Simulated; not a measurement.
**LiBr+ (doublet): one geometry, many settings at distance Br1–Li2 = 4.597 Å**

Aim: run LiBr+ (doublet) at one geometry under a spread of methods and options, and see what each costs and gives.

Method: the settings change from run to run; program: unnamed code, Gaussian basis.

67 further runs of the same task are left out: 52 for a known fault of the program, 10 that didn't finish, 5 set aside as unsound or not needed.

**1. What is computed**

The geometry derives from a PBE0/def2-TZVP stationary point (not a proven minimum). One bond is set to the value named and the two fragments are kept rigid. No spin-orbit coupling is included. The filled d shell of Br may be among the frozen orbitals whatever the setting's name suggests; the logs give the count.

2 atoms, charge 1, spin multiplicity 2.

Atoms are counted from 1 here; the program's logs count them from 0.

No contacts short enough for the rule that draws bonds.

**2. CCSD/pcseg-2**

in.yaml reads:

```yaml
crystal:
  periodic: [false, false, false]
  atoms:
    - {symbol: Br, position_ang: [0.000000, 0.000000, 0.000000]}
    - {symbol: Li, position_ang: [0.000000, 0.000000, 4.597000]}
basis:
  gaussian: {orbitals: pcseg-2}
total_charge: 1
magnetization: {spin_polarized: true, initial_magnetization: 1}
hamiltonian: {xc: {name: r2SCAN}}
correlation: {method: ccsd, electrons: outside_noble_gas}
scf: {lower_state_search: off}
```

On the command line:

```console
$ dft run in.yaml --threads 1 --pin off --events-out ev --progress --plain --max-ram 2393MiB
```

Output (excerpt; [...] marks lines left out):

```text
Functional definition: r2SCAN
  name "r2SCAN"
  cite "Furness, Kaplan, Ning, Perdew & Sun, J. Phys. Chem. Lett. 11, 8208 (2020) doi:10.1021/acs.jpclett.0c02405"
  cite "Furness, Kaplan, Ning, Perdew & Sun, J. Phys. Chem. Lett. 11, 9248 (2020) doi:10.1021/acs.jpclett.0c03077"
  parent r2scan
[...]
438 factors; integrals over basis functions are off by at most 1.3e-3 eV
[...]
mean field -70243.93035763 eV, -2581.4168275969 hartree, gradient 3.1e-6 eV, S^2 0.754222; 0 other end points of the search recorded, 0 dependent functions left out
15 core orbitals not correlated: weight in the atoms' cores, before any rotation towards them, 1.000 or more for the frozen orbitals, at most 0.000 for the correlated occupied ones
reference -70195.76375744 eV, -2579.6467376885 hartree; 4, 3 occupied and 39, 40 virtual orbitals, 438 factors
second order -3.64933393 eV of doubles, -0.05822308 eV of singles
cycle   1  -4.09664579 eV  change   -3.9e-1 eV  update   3.6e-2
[...]
cycle   9  -4.20379014 eV  change    1.1e-6 eV  update   8.3e-6
Total energy: -70199.96754758 eV, -2579.8012241266 hartree
Checks for a lower state left out: stability, starts, cluster_reference, orbital_swaps, neighbouring_geometries, increment
```

Run time: 2.8 s. Hardware: 1 thread of Arm Neoverse V1, shared host.

From the report: ⟨S²⟩ of the determinant 0.754 (pure doublet: 0.75); correlation -4.2038 eV; T1 0.006; largest double amplitude 0.05. The orbitals are Kohn-Sham ones, so correlation energy and T1 don't compare with those on Hartree-Fock orbitals.

**3. HF/cc-pVDZ**

in.yaml reads:

```yaml
crystal:
  periodic: [false, false, false]
  atoms:
    - {symbol: Br, position_ang: [0.000000, 0.000000, 0.000000]}
    - {symbol: Li, position_ang: [0.000000, 0.000000, 4.597000]}
basis:
  gaussian: {orbitals: cc-pVDZ}
total_charge: 1
magnetization: {spin_polarized: false, initial_magnetization: 1}
hamiltonian: {xc: hf}
output: {orbitals: {seedname: orbitals}}
```

The command is unchanged.

Output:

```text
Functional definition: HF
  name "HF"
  cite "Fock, Z. Phys. 61, 126 (1930) doi:10.1007/BF01340294"
  parent pbe
  exchange = exact_x
  correlation = 0
445 factors; integrals over basis functions are off by at most 5.3e-4 eV
mean field evaluation 1: about -70194.0337 eV, gradient 1.4e1 eV
mean field evaluation 2: about -70194.0358 eV, gradient 1.4e1 eV
mean field evaluation 4: about -70194.6273 eV, gradient 3.4e-1 eV
mean field evaluation 8: about -70194.6286 eV, gradient 4.4e-4 eV
mean field evaluation 16: about -70179.9657 eV, gradient 6.1e0 eV
mean field evaluation 32: about -70194.5592 eV, gradient 1.6e-1 eV
mean field evaluation 64: about -70194.0337 eV, gradient 1.4e1 eV
mean field -70194.62855226 eV, -2579.6050196674 hartree, gradient 4.6e-6 eV, S^2 0.750000; 4 other end points of the search recorded, 0 dependent functions left out
reference -70194.62855226 eV, -2579.6050196674 hartree; 19, 18 occupied and 22, 23 virtual orbitals, 445 factors
Total energy: -70194.62855226 eV, -2579.6050196674 hartree
```

It took 0.75 s on 1 thread of Arm Neoverse V1, shared host.

**4. NEVPT4(SD)(5,3)/def2-mTZVP**

in.yaml reads:

```yaml
crystal:
  periodic: [false, false, false]
  atoms:
    - {symbol: Br, position_ang: [0.000000, 0.000000, 0.000000]}
    - {symbol: Li, position_ang: [0.000000, 0.000000, 4.597000]}
basis:
  gaussian: {orbitals: def2-mTZVP}
total_charge: 1
magnetization: {spin_polarized: false, initial_magnetization: 1}
correlation: {method: fic_nevpt4_sd, electrons: outside_noble_gas, active_space: {window: {electrons: 5, orbitals: 3}}}
accuracy: high
```

Launched as before.

Output (excerpt; [...] marks lines left out):

```text
Functional definition: HF
  name "HF"
  cite "Fock, Z. Phys. 61, 126 (1930) doi:10.1007/BF01340294"
  parent pbe
[...]
635 factors; integrals over basis functions are off by at most 3.9e-9 eV
[...]
mean field -70195.33882345 eV, -2579.6311216522 hartree, gradient 2.8e-8 eV, S^2 0.750000; 9 other end points of the search recorded, 0 dependent functions left out
reference -70195.33882345 eV, -2579.6311216522 hartree; 19, 18 occupied and 25, 26 virtual orbitals, 635 factors
state -70195.33882345 eV, -2579.6311216522 hartree
state -70195.33882345 eV, -2579.6311216522 hartree; corrected -70198.72938448 eV, -2579.7557224719 hartree
WARN: 2 active orbitals are nearly empty or full. The corrections depend on them more than the energy does, and are more stable in an active space without them
Total energy: -70198.72938448 eV, -2579.7557224719 hartree
```

It took 2.2 s on 1 thread of Arm Neoverse V1, shared host.

From the report: 1 determinant; active occupations 2.00, 2.00, 1.00. The report marks this result as in doubt.

**5. CASCI(1,5)/cc-pVDZ**

in.yaml reads:

```yaml
crystal:
  periodic: [false, false, false]
  atoms:
    - {symbol: Br, position_ang: [0.000000, 0.000000, 0.000000]}
    - {symbol: Li, position_ang: [0.000000, 0.000000, 4.597000]}
basis:
  gaussian: {orbitals: cc-pVDZ}
total_charge: 1
magnetization: {spin_polarized: false, initial_magnetization: 1}
correlation: {active_space: {window: {electrons: 1, orbitals: 5}, fixed_orbitals: true, states: [{multiplicity: 2, weights: [1, 1]}], root: 0}}
output: {forces: true}
```

The command is unchanged.

Output (excerpt; [...] marks lines left out):

```text
Functional definition: HF
  name "HF"
  cite "Fock, Z. Phys. 61, 126 (1930) doi:10.1007/BF01340294"
  parent pbe
[...]
727 factors; integrals over basis functions are off by at most 1.1e-7 eV
[...]
mean field -70194.62855217 eV, -2579.6050196643 hartree, gradient 2.4e-6 eV, S^2 0.750000; 9 other end points of the search recorded, 0 dependent functions left out
reference -70194.62855217 eV, -2579.6050196643 hartree; 19, 18 occupied and 22, 23 virtual orbitals, 727 factors
state -70194.62855217 eV, -2579.6050196643 hartree
state -70186.06051552 eV, -2579.2901501250 hartree
[...]
Total energy: -70194.62855217 eV, -2579.6050196643 hartree
Atom 0 at     0.000000     0.000000     0.000000 Å, force     0.000000    -0.000000     0.094119 eV/Å
Atom 1 at     0.000000     0.000000     4.597000 Å, force     0.000000    -0.000000    -0.094119 eV/Å
Dipole moment:    -0.000000    -0.000000     4.118633 e Å
```

Wall time 1.9 s (1 thread of Arm Neoverse V1, shared host).

From the report: 2 determinants; active occupations (of the averaged states) 0.50, 0.50, 0.00, 0.00, 0.00. With so small a space the active step adds no correlation: the energy is the mean field's.

**6. CCSD/STO-3G**

in.yaml reads:

```yaml
crystal:
  periodic: [false, false, false]
  atoms:
    - {symbol: Br, position_ang: [0.000000, 0.000000, 0.000000]}
    - {symbol: Li, position_ang: [0.000000, 0.000000, 4.597000]}
basis:
  gaussian: {orbitals: STO-3G}
total_charge: 1
magnetization: {spin_polarized: true, initial_magnetization: 1}
hamiltonian: {xc: {name: PBE0}}
correlation: {method: ccsd, electrons: all}
accuracy: high
```

Same command.

Output (excerpt; [...] marks lines left out):

```text
Functional definition: PBE0
  name "PBE0"
  cite "Adamo & Barone, J. Chem. Phys. 110, 6158 (1999) doi:10.1063/1.478522"
  cite "Perdew, Burke & Ernzerhof, Phys. Rev. Lett. 77, 3865 (1996) doi:10.1103/PhysRevLett.77.3865"
  parent pbe
[...]
268 factors; integrals over basis functions are off by at most 5.4e-9 eV
[...]
mean field -69467.80477759 eV, -2552.8947386072 hartree, gradient 9.4e-9 eV, S^2 0.754249; 4 other end points of the search recorded, 0 dependent functions left out
reference -69437.32393040 eV, -2551.7745881336 hartree; 19, 18 occupied and 4, 5 virtual orbitals, 268 factors
second order -0.02788212 eV of doubles, -0.06321728 eV of singles
cycle   1  -0.08135629 eV  change    8.4e-3 eV  update   3.0e-2
[...]
cycle  21  -0.10002883 eV  change    1.3e-9 eV  update   3.5e-9
Total energy: -69437.42395923 eV, -2551.7782641251 hartree
```

Run time: 5.5 s. Hardware: 1 thread of Arm Neoverse V1, shared host.

From the report: ⟨S²⟩ of the determinant 0.754 (pure doublet: 0.75); correlation -0.1000 eV; T1 0.013; largest double amplitude 0.02. The orbitals are Kohn-Sham ones, so correlation energy and T1 don't compare with those on Hartree-Fock orbitals.

**7. MRCISD+Q(relaxed)(1,3)/cc-pVDZ**

in.yaml reads:

```yaml
crystal:
  periodic: [false, false, false]
  atoms:
    - {symbol: Br, position_ang: [0.000000, 0.000000, 0.000000]}
    - {symbol: Li, position_ang: [0.000000, 0.000000, 4.597000]}
basis:
  gaussian: {orbitals: cc-pVDZ, fitting: {mean_field: def2-universal-jkfit}}
total_charge: 1
magnetization: {spin_polarized: false, initial_magnetization: 1}
correlation: {method: fic_mrcisd_q_relaxed, electrons: outside_noble_gas, active_space: {window: {electrons: 1, orbitals: 3}}}
```

Launched as before.

Output (excerpt; [...] marks lines left out):

```text
Functional definition: HF
  name "HF"
  cite "Fock, Z. Phys. 61, 126 (1930) doi:10.1007/BF01340294"
  parent pbe
[...]
317 factors; integrals over basis functions are off by at most 2.2e-1 eV
[...]
mean field -70194.62777848 eV, -2579.6049912317 hartree, gradient 1.2e-6 eV, S^2 0.750000; 9 other end points of the search recorded, 0 dependent functions left out
reference -70194.62777848 eV, -2579.6049912317 hartree; 19, 18 occupied and 22, 23 virtual orbitals, 317 factors
state -70194.62777848 eV, -2579.6049912317 hartree
contracted CI cycle   1: correlation 0.00000000 eV, 0.0000000000 hartree, residual 1.32e1 eV
contracted CI cycle   2: correlation -2.87842389 eV, -0.1057801270 hartree, residual 1.21e0 eV
contracted CI cycle   3: correlation -2.90972590 eV, -0.1069304545 hartree, residual 2.10e-1 eV
contracted CI cycle   4: correlation -2.91055798 eV, -0.1069610329 hartree, residual 3.57e-2 eV
contracted CI cycle   5: correlation -2.91058398 eV, -0.1069619883 hartree, residual 1.02e-2 eV
contracted CI cycle   6: correlation -2.91058626 eV, -0.1069620723 hartree, residual 2.62e-3 eV
contracted CI cycle   7: correlation -2.91058641 eV, -0.1069620778 hartree, residual 8.13e-4 eV
state -70194.62777848 eV, -2579.6049912317 hartree; corrected -70197.68451731 eV, -2579.7173243117 hartree
WARN: 2 active orbitals are nearly empty or full. The corrections depend on them more than the energy does, and are more stable in an active space without them
Total energy: -70197.68451731 eV, -2579.7173243117 hartree
```

It took 2 s on 1 thread of Arm Neoverse V1, shared host.

From the report: 2 determinants; active occupations 1.00, 0.00, 0.00. The report marks this result as in doubt.

**8. MP2 on ROHF/6-31G***

in.yaml reads:

```yaml
crystal:
  periodic: [false, false, false]
  atoms:
    - {symbol: Br, position_ang: [0.000000, 0.000000, 0.000000]}
    - {symbol: Li, position_ang: [0.000000, 0.000000, 4.597000]}
basis:
  gaussian: {orbitals: "6-31G*"}
total_charge: 1
magnetization: {spin_polarized: false, initial_magnetization: 1}
correlation: {method: mp2, electrons: all}
scf: {lower_state_search: light}
```

Launched as before.

Output (excerpt; [...] marks lines left out):

```text
Functional definition: HF
  name "HF"
  cite "Fock, Z. Phys. 61, 126 (1930) doi:10.1007/BF01340294"
  parent pbe
[...]
472 factors; integrals over basis functions are off by at most 2.1e-4 eV
[...]
mean field -70186.95275474 eV, -2579.3229393114 hartree, gradient 1.6e-6 eV, S^2 0.750000; 9 other end points of the search recorded, 0 dependent functions left out
[...]
reference -70186.95275474 eV, -2579.3229393114 hartree; 19, 18 occupied and 31, 32 virtual orbitals, 472 factors
second order -8.07211680 eV of doubles, -0.06907917 eV of singles
Total energy: -70195.09395071 eV, -2579.6221227450 hartree
```

Wall time 2.3 s (1 thread of Arm Neoverse V1, shared host).

**9. CCSD(T) on UHF/x2c-TZVPPall**

in.yaml reads:

```yaml
crystal:
  periodic: [false, false, false]
  atoms:
    - {symbol: Br, position_ang: [0.000000, 0.000000, 0.000000]}
    - {symbol: Li, position_ang: [0.000000, 0.000000, 4.597000]}
basis:
  gaussian: {orbitals: x2c-TZVPPall}
total_charge: 1
magnetization: {spin_polarized: true, initial_magnetization: 1}
correlation: {method: ccsd_t, electrons: outside_noble_gas}
output: {forces: true}
```

The command is unchanged.

Output (excerpt; [...] marks lines left out):

```text
Functional definition: HF
  name "HF"
  cite "Fock, Z. Phys. 61, 126 (1930) doi:10.1007/BF01340294"
  parent pbe
[...]
469 factors; integrals over basis functions are off by at most 5.9e-4 eV
[...]
mean field -71067.25036796 eV, -2611.6732799101 hartree, gradient 6.2e-6 eV, S^2 0.758246; 9 other end points of the search recorded, 0 dependent functions left out
determinant -71067.25036796 eV, -2611.6732799101 hartree, with singles and doubles -71071.42731140 eV, -2611.8267797502 hartree
determinant -71067.10359360 eV, -2611.6678860519 hartree, with singles and doubles -71071.28671496 eV, -2611.8216129263 hartree
determinant -71067.25036796 eV, -2611.6732799101 hartree, with singles and doubles -71071.41872785 eV, -2611.8264643107 hartree
determinant -71067.10359360 eV, -2611.6678860519 hartree, with singles and doubles -71071.27899692 eV, -2611.8213292938 hartree
15 core orbitals not correlated: weight in the atoms' cores, before any rotation towards them, 1.000 or more for the frozen orbitals, at most 0.000 for the correlated occupied ones
reference -71067.25036796 eV, -2611.6732799101 hartree; 4, 3 occupied and 48, 49 virtual orbitals, 469 factors
second order -3.64827722 eV of doubles, -0.00000000 eV of singles
cycle   1  -4.16835996 eV  change   -6.7e-8 eV  update   1.4e-6
[...]
cycle   5  -4.16836013 eV  change    3.2e-8 eV  update   4.4e-8
perturbative correction -0.12274598 eV, -0.0045108314 hartree
[...]
Total energy: -71071.54147407 eV, -2611.8309751511 hartree
Relativity: scalar
Atom 0 at     0.000000     0.000000     0.000000 Å, force    -0.000000     0.000000     0.091462 eV/Å
Atom 1 at     0.000000     0.000000     4.597000 Å, force    -0.000000     0.000000    -0.091462 eV/Å
Dipole moment:    -0.000000    -0.000000     4.097632 e Å
```

It took 9.5 s on 1 thread of Arm Neoverse V1, shared host.

From the report: ⟨S²⟩ of the determinant 0.758 (pure doublet: 0.75); correlation -4.2911 eV; T1 0.006; largest double amplitude 0.04.

**10. NEVPT2(5,6)/cc-pVDZ**

in.yaml reads:

```yaml
crystal:
  periodic: [false, false, false]
  atoms:
    - {symbol: Br, position_ang: [0.000000, 0.000000, 0.000000]}
    - {symbol: Li, position_ang: [0.000000, 0.000000, 4.597000]}
basis:
  gaussian: {orbitals: cc-pVDZ}
total_charge: 1
magnetization: {spin_polarized: false, initial_magnetization: 1}
correlation: {method: sc_nevpt2, electrons: outside_noble_gas, active_space: {window: {electrons: 5, orbitals: 6}}}
output: {forces: true}
```

Same command.

Output (excerpt; [...] marks lines left out):

```text
Functional definition: HF
  name "HF"
  cite "Fock, Z. Phys. 61, 126 (1930) doi:10.1007/BF01340294"
  parent pbe
[...]
445 factors; integrals over basis functions are off by at most 5.3e-4 eV
[...]
mean field -70194.62855226 eV, -2579.6050196674 hartree, gradient 4.4e-6 eV, S^2 0.750000; 9 other end points of the search recorded, 0 dependent functions left out
reference -70194.62855226 eV, -2579.6050196674 hartree; 19, 18 occupied and 22, 23 virtual orbitals, 445 factors
state -70195.50152855 eV, -2579.6371009542 hartree
state -70195.50152855 eV, -2579.6371009542 hartree; corrected -70197.32445716 eV, -2579.7040923450 hartree
state -70195.49038293 eV, -2579.6366913605 hartree
state -70195.49038293 eV, -2579.6366913605 hartree; corrected -70197.31259914 eV, -2579.7036565708 hartree
state -70195.50152855 eV, -2579.6371009542 hartree; corrected -70197.32445716 eV, -2579.7040923450 hartree
[...]
Total energy: -70197.32445716 eV, -2579.7040923450 hartree
Atom 0 at     0.000000     0.000000     0.000000 Å, force    -0.000000    -0.000000     0.103535 eV/Å
Atom 1 at     0.000000     0.000000     4.597000 Å, force     0.000000     0.000000    -0.103535 eV/Å
Dipole moment:     0.000000     0.000000     4.114378 e Å
```

Run time: 12 s. Hardware: 1 thread of Arm Neoverse V1, shared host.

From the report: 148 determinants; active occupations 1.99, 1.98, 1.00, 0.01, 0.01, 0.00.

**11. The runs in one table**

Where basis and cores are those of an earlier FCI/cc-pVDZ run (-70197.6631 eV), and the state is the same kind, the miss against it is given. † marks a result that the program doubts.

| level | correlated | functions | energy (eV) | from FCI (meV) | time |
| --- | --- | --- | --- | --- | --- |
| CCSD/pcseg-2 (on r2SCAN orbitals) | outside noble gas | 58 | -70199.9675 |  | 2.8 s |
| HF/cc-pVDZ |  | 41 | -70194.6286 | 3034.5 | 0.75 s |
| NEVPT4(SD)(5,3)/def2-mTZVP † | outside noble gas | 44 | -70198.7294 |  | 2.2 s |
| CASCI(1,5)/cc-pVDZ (lowest root of an average) |  | 41 | -70194.6286 |  | 1.9 s |
| CCSD/STO-3G (on PBE0 orbitals) | all | 23 | -69437.4240 |  | 5.5 s |
| MRCISD+Q(relaxed)(1,3)/cc-pVDZ † | outside noble gas | 41 | -70197.6845 | -21.5 | 2 s |
| MP2 on ROHF/6-31G* | all | 50 | -70195.0940 |  | 2.3 s |
| CCSD(T) on UHF/x2c-TZVPPall | outside noble gas | 67 | -71071.5415 |  | 9.5 s |
| NEVPT2(5,6)/cc-pVDZ | outside noble gas | 41 | -70197.3245 | 338.6 | 12 s |

**12. Outcome**

| quantity | value |
| --- | --- |
| runs | 9 |
| quickest | HF/cc-pVDZ, 0.75 s |
| slowest | NEVPT2(5,6)/cc-pVDZ, 12 s |

**Reading.** Total energies in different bases, with other cores or another treatment of relativity can't be set against each other. NEVPT2(5,6)/cc-pVDZ took 16 times as long as HF/cc-pVDZ; the jobs differ in more than the method. Among the correlated runs with a miss given, it spans -21 to +339 meV. Hartree-Fock, CASSCF and CASCI lack dynamic correlation by design.
